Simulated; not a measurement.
# AuCl: a trial structure relaxed

Aim: relax AuCl from this start, structure listed in a database for this formula (I4_1/amd, No. 141), and see where it ends.

Method: DFT r2SCAN, scalar-relativistic, plane waves, PAW.

## (1) Starting point

Symmetry: I4_1/amd, No. 141, tetragonal system. The conventional cell has a = 6.904 Å, b = 6.904 Å, c = 8.641 Å, α = 90.00°, β = 90.00°, γ = 90.00°. Au (site symmetry 2/m) has 2 Cl at 2.31 Å as nearest neighbours. Cl (site symmetry 2mm) has 2 Au at 2.31 Å as nearest neighbours.

Coordinates:

```cif
data_structure
_symmetry_space_group_name_H-M 'I4_1/amd:1'
_symmetry_Int_Tables_number 141
_cell_length_a 6.9037
_cell_length_b 6.9037
_cell_length_c 8.6408
_cell_angle_alpha 90.000
_cell_angle_beta 90.000
_cell_angle_gamma 90.000
_cell_volume 411.83
loop_
_atom_site_label
_atom_site_type_symbol
_atom_site_symmetry_multiplicity
_atom_site_Wyckoff_symbol
_atom_site_fract_x
_atom_site_fract_y
_atom_site_fract_z
_atom_site_occupancy
Au1 Au 8 c 0.25000 0.50000 0.37500 1
Cl1 Cl 8 e 0.00000 0.00000 0.69804 1
```

## (2) A first look at the start

input.yaml

```yaml
crystal:
  lattice:
    - [-3.4518594164, 3.4518594164, 4.3204146075]
    - [3.4518594164, -3.4518594164, 4.3204146075]
    - [3.4518594164, 3.4518594164, -4.3204146075]
  atoms:
    - { symbol: Au, position: [0.875, 0.625, 0.75] }
    - { symbol: Au, position: [0.875, 0.125, 0.75] }
    - { symbol: Au, position: [0.375, 0.125, 0.25] }
    - { symbol: Au, position: [0.875, 0.125, 0.25] }
    - { symbol: Cl, position: [0.69803959, 0.69803959, 0.0] }
    - { symbol: Cl, position: [0.30196041, 0.30196041, 0.0] }
    - { symbol: Cl, position: [0.44803959, 0.94803959, 0.5] }
    - { symbol: Cl, position: [0.05196041, 0.55196041, 0.5] }
basis:
  ecutwfc: 500
kpoints:
  mp_grid: { grid: [4, 4, 4] }
hamiltonian:
  xc: r2scan
scf:
  occupations: { method: gaussian, width: 0.1 }
  lower_state_search: "off"
output:
  forces: true
  stress: true
  eigenvalues: true
```

The run is started by

```bash
$ dft run input.yaml --threads 4 --pin off --max-ram 10240MiB --backend cpu --events-out ev --progress --plain --runs-dir out
```

Standard output, shortened:

```text
Warning: RAYON_NUM_THREADS=4 ignored (pool sized by the plan → 4); use --threads N
[...]
Pseudopotentials: kind: paw
Pseudopotential: Au, paw, valence charge 19, recommended cutoff 500 eV (meta_gga), Au.paw
Pseudopotential: Cl, paw, valence charge 7, recommended cutoff 500 eV (meta_gga), Cl.paw
Functional definition: r2SCAN
[...]
Crystal: 8 atoms, lattice volume = 205.917 Å³
Basis set: ecut = 500 eV, 5215 PW (Γ), exchange–correlation on 192×192×192 points (64 copies of the dense FFT grid, shifted against one another)
Bands: 63, of which v1, the nominal top of the filled ones, is band 52 counted from 1 (51 counted from 0)
Symmetry: 16 space group operations
Space group: I41/amd (ITA 141), of the structure as read, at distance tolerance 5.9e-5 Å
k-points: 13 of 64
[...]
SCF iter   1: F=-56990.560646 eV  HF=-56990.659039 eV  |F-HF|=9.84e-2  |Δ(HF+E_count)|=         —  Δρ=9.00e-3  dr2=1.64e-1  dr2_τ=1.16e-1  ethr=1.77e-3  ⟨swp⟩=7.8  Hψ=3486  notcnv=0  defer=6
[...]
SCF iter   7: F=-56990.644586 eV  HF=-56990.644586 eV  |F-HF|=5.59e-9  |Δ(HF+E_count)|=   3.78e-7  Δρ=5.22e-6  dr2=6.96e-8  dr2_τ=3.99e-9  ethr=9.62e-11  ⟨swp⟩=10.2  Hψ=3541  notcnv=0
[...]
SCF converged after 7 iterations
Free energy (F): -56990.644586 eV
[...]
E sigma→0 (E₀):  -56990.644586 eV
Fermi energy:    7.858433 eV
[...]
--- Forces (eV/Å), atoms counted from 1 ---
  atom   1  Au    -0.00000000     0.00000000     0.00000000
  atom   2  Au     0.00000000     0.00000000    -0.00000000
  atom   3  Au     0.00000000    -0.00000000     0.00000000
  atom   4  Au    -0.00000000    -0.00000000     0.00000000
  atom   5  Cl     0.00000000     0.00000000    -0.04547642
  atom   6  Cl     0.00000000    -0.00000000     0.04547642
  atom   7  Cl     0.00000000    -0.00000000    -0.04547642
  atom   8  Cl    -0.00000000     0.00000000     0.04547642
[...]
--- Stress (GPa, compression-positive) ---
        0.229350       0.000000       0.000000
        0.000000       0.229350      -0.000000
        0.000000      -0.000000       0.252128
  P = ⅓ Tr σ = 0.2369 GPa (2.369 kbar)
--- Band table (eV; the first three rows and the last of 13) ---
[...]
```

Wall time 5.8 s (4 threads of Arm Neoverse V2, shared host); peak memory 1.1 GiB.

Read-out: pressure 0.2 GPa, largest force 0.05 eV/Å, gap on this mesh 2.14 eV. The gap decides the next run's mesh: 6×6×6 points and a smearing of 0.02 eV.

## (3) The relaxation

Changes to input.yaml since step 2:

```diff
@@ -17,3 +17,3 @@
 kpoints:
-  mp_grid: { grid: [4, 4, 4] }
+  mp_grid: { grid: [6, 6, 6] }
 hamiltonian:
@@ -21,4 +21,3 @@
 scf:
-  occupations: { method: gaussian, width: 0.1 }
-  lower_state_search: "off"
+  occupations: { method: gaussian, width: 0.02 }
 output:
@@ -27 +26,6 @@
   eigenvalues: true
+relax:
+  adjacent_minimum: "off"
+  f_tol: 0.01
+  max_steps: 80
+  cell: { stress_tol: 0.05 }
```

The run is started by

```bash
$ dft run input.yaml --threads 4 --pin off --max-ram 10240MiB --backend cpu --events-out ev --progress --plain --runs-dir out
```

Standard output, shortened:

```text
Warning: RAYON_NUM_THREADS=4 ignored (pool sized by the plan → 4); use --threads N
[...]
[... 4 set-up lines as earlier in the session ...]
[...]
Crystal: 8 atoms, lattice volume = 205.917 Å³
Basis set: ecut = 500 eV, 5215 PW (Γ), exchange–correlation on 192×192×192 points (64 copies of the dense FFT grid, shifted against one another)
Bands: 63, of which v1, the nominal top of the filled ones, is band 52 counted from 1 (51 counted from 0)
[... 2 set-up lines as earlier in the session ...]
k-points: 30 of 216
[...]
  F+E_penalty+E_count = -56990.64592606 eV   max|allowed force component| = 1.362e-3 eV/Å   (the final SCF, on the basis selected at the relaxed cell)
  cell:  # Å, volume = 207.0364 Å³
    - [-3.4595486385183927, 3.4595486385183927, 4.324618876107906]
    - [3.4595486385183927, -3.4595486385183927, 4.324618876107906]
    - [3.4595486385183927, 3.4595486385183927, -4.324618876107906]
  atoms:
    - { symbol: Au, position: [0.875, 0.625, 0.75] }
    - { symbol: Au, position: [0.875, 0.12500000000000006, 0.7500000000000001] }
    - { symbol: Au, position: [0.37500000000000006, 0.12499999999999999, 0.25000000000000006] }
    - { symbol: Au, position: [0.875, 0.12500000000000003, 0.24999999999999997] }
    - { symbol: Cl, position: [0.6982092536761815, 0.6982092536761815, 6.439150996631025e-35] }
    - { symbol: Cl, position: [0.3017907463238187, 0.3017907463238187, -1.9053855746843765e-34] }
    - { symbol: Cl, position: [0.44820925367618136, 0.9482092536761815, 0.5000000000000001] }
    - { symbol: Cl, position: [0.05179074632381867, 0.5517907463238185, 0.5] }
```

Wall time 37 s (4 threads of Arm Neoverse V2, shared host); peak memory 1.3 GiB.

Step by step:

```csv
step,energy from step 1 (eV/cell),largest force component (eV/Å),pressure (GPa),volume (Å³)
1,0.0000,0.0452,0.23,205.92
2,-0.0004,0.0014,-0.01,207.04
3,-0.0006,0.0014,-0.01,207.04
```

Step 1 is the start. Step 3 repeats the geometry before it on a plane-wave basis chosen anew for that cell, so its energy need not be comparable with the rows above.

Lengths and angles in the start's conventional setting:

|  | before | after | change |
| --- | --- | --- | --- |
| a (Å) | 6.904 | 6.919 | +0.2 % |
| b (Å) | 6.904 | 6.919 | +0.2 % |
| c (Å) | 8.641 | 8.649 | +0.1 % |
| volume (Å³/atom) | 25.74 | 25.88 | +0.5 % |
| shortest distance (Å) | 2.306 | 2.309 | +0.1 % |
| space group (0.01 Å) | I4_1/amd | I4_1/amd | same |

The run keeps the 16 symmetry operations of the start, so it could not have lowered the symmetry.

## (4) A run with other settings

input.yaml

```yaml
crystal:
  lattice:
    - [-3.4595486385, 3.4595486385, 4.3246188761]
    - [3.4595486385, -3.4595486385, 4.3246188761]
    - [3.4595486385, 3.4595486385, -4.3246188761]
  atoms:
    - { symbol: Au, position: [0.875, 0.625, 0.75] }
    - { symbol: Au, position: [0.875, 0.125, 0.75] }
    - { symbol: Au, position: [0.375, 0.125, 0.25] }
    - { symbol: Au, position: [0.875, 0.125, 0.25] }
    - { symbol: Cl, position: [0.6982092537, 0.6982092537, 0.0] }
    - { symbol: Cl, position: [0.3017907463, 0.3017907463, 0.0] }
    - { symbol: Cl, position: [0.4482092537, 0.9482092537, 0.5] }
    - { symbol: Cl, position: [0.0517907463, 0.5517907463, 0.5] }
basis:
  ecutwfc: 500
kpoints:
  mp_grid: { grid: [6, 6, 6] }
hamiltonian:
  xc: r2scan
scf:
  occupations: { method: gaussian, width: 0.02 }
  max_iter: 50
output:
  forces: true
  eigenvalues: true
  stress: true
magnetization:
  spin_polarized: true
  initial_magnetization: 40
```

The run is started by

```bash
$ dft run input.yaml --threads 4 --pin off --max-ram 10240MiB --backend cpu --events-out ev --progress --plain --runs-dir out
```

Standard output, shortened:

```text
Warning: RAYON_NUM_THREADS=4 ignored (pool sized by the plan → 4); use --threads N
[...]
[... 4 set-up lines as earlier in the session ...]
[...]
Crystal: 8 atoms, lattice volume = 207.036 Å³
Basis set: ecut = 500 eV, 5247 PW (Γ), exchange–correlation on 192×192×192 points (64 copies of the dense FFT grid, shifted against one another)
Bands: 87, of which v1, the nominal top of the filled ones, is band 52 counted from 1 (51 counted from 0)
[... 2 set-up lines as earlier in the session ...]
Magnetic group: BNS 141.551 (UNI 1211), of the structure as read, at distance tolerance 5.9e-5 Å
k-points: 30 of 216
[...]
Starting moments: Σ|m| = 40 μB on 8 of 8 sites
[...]
WARN: the starting moments were not kept: the SCF closed with an absolute magnetisation of 1.0e-5 μB, where they sum to 40 μB in size (8 sites). That is at most 0.1 of that sum. Measured as dr2_m measures the in/out step, that magnetisation stands 6.6e-12 eV from none, at or under the [...]
SCF converged after 17 iterations
Magnetization: 0.0000 μB (52.0000 up, 52.0000 down)
Absolute magnetization: 0.0000 μB (∫|ρ↑−ρ↓|, with the PAW one-centre terms)
Spin contamination: 0.0000 ħ² per cell (⟨S²⟩ above its minimum at these occupations)
[...]
Free energy (F): -56990.645926 eV
[...]
E sigma→0 (E₀):  -56990.645926 eV
Fermi energy:    7.787065 eV
[...]
--- Forces (eV/Å), atoms counted from 1 ---
  atom   1  Au     0.00000000     0.00000000    -0.00000000
  atom   2  Au    -0.00000000     0.00000000     0.00000000
  atom   3  Au     0.00000000    -0.00000000    -0.00000000
  atom   4  Au     0.00000000    -0.00000000    -0.00000000
  atom   5  Cl     0.00000000     0.00000000    -0.00135864
  atom   6  Cl     0.00000000    -0.00000000     0.00135864
  atom   7  Cl     0.00000000     0.00000000    -0.00135864
  atom   8  Cl     0.00000000     0.00000000     0.00135864
[...]
--- Stress (GPa, compression-positive) ---
        0.000103      -0.000000       0.000000
       -0.000000       0.000103      -0.000000
        0.000000      -0.000000      -0.038633
  P = ⅓ Tr σ = -0.0128 GPa (-0.128 kbar)
--- Band table (eV; the first three rows and the last of 60) ---
[...]
```

Run time: 54 s. Hardware: 4 threads of Arm Neoverse V2, shared host; peak memory 1.7 GiB.

## (5) A look at that input

The run converged and reported no error, with warnings (seeded moment not kept, stability check not made). Its log warns: «the starting moments were not kept: the SCF closed with an absolute magnetisation of 1.0e-5 μB, where they sum to 40 μB in size (8 sites) ...»

In the input, magnetization.spin_polarized is true; magnetization.initial_magnetization is 40. What could go wrong: unrealistic starting moment. The run ends with a total moment of 0.00 μB. Here it did no harm, as the sound run's energy shows (within 1 meV an atom).

To undo it: delete magnetization.spin_polarized and magnetization.initial_magnetization (the default then holds).

| run | ending | energy change | pressure (GPa) | gap (eV) | force (eV/Å) | cycles | time |
| --- | --- | --- | --- | --- | --- | --- | --- |
| step 3 | converged | 0 | 0.0 | 2.17 | 0.00 | - | 37 s |
| altered | converged | 0.0 meV/atom | 0.0 | 2.17 | 0.00 | 17 | 54 s |

With the changed spin polarisation the energy stays within 0.5 meV/atom: no moment survives, so both runs end on the same non-magnetic state.

## (6) Results

Formation energies count from the elements, computed with the same settings in runs not shown here.

```
                          quantity                                                                      value
               cell (conventional)  a = 6.919 Å, b = 6.919 Å, c = 8.649 Å, α = 90.00°, β = 90.00°, γ = 90.00°
                       space group                                                         I4_1/amd (No. 141)
                            volume                                                              25.88 Å³/atom
                   gap on the mesh                                                                    2.17 eV
formation energy from the elements                                                             -0.317 eV/atom
```

The space group stayed I4_1/amd, and from the first guess the volume went from 25.74 to 25.88 Å³/atom. With -0.32 eV/atom it lies under the elements, which doesn't yet make it stable against other compounds of them. Spin-orbit coupling is left out, which matters for the bands of Au.

These are semilocal Kohn-Sham gaps, which aren't the measured quantity. Such gaps usually fall short of the measured ones.
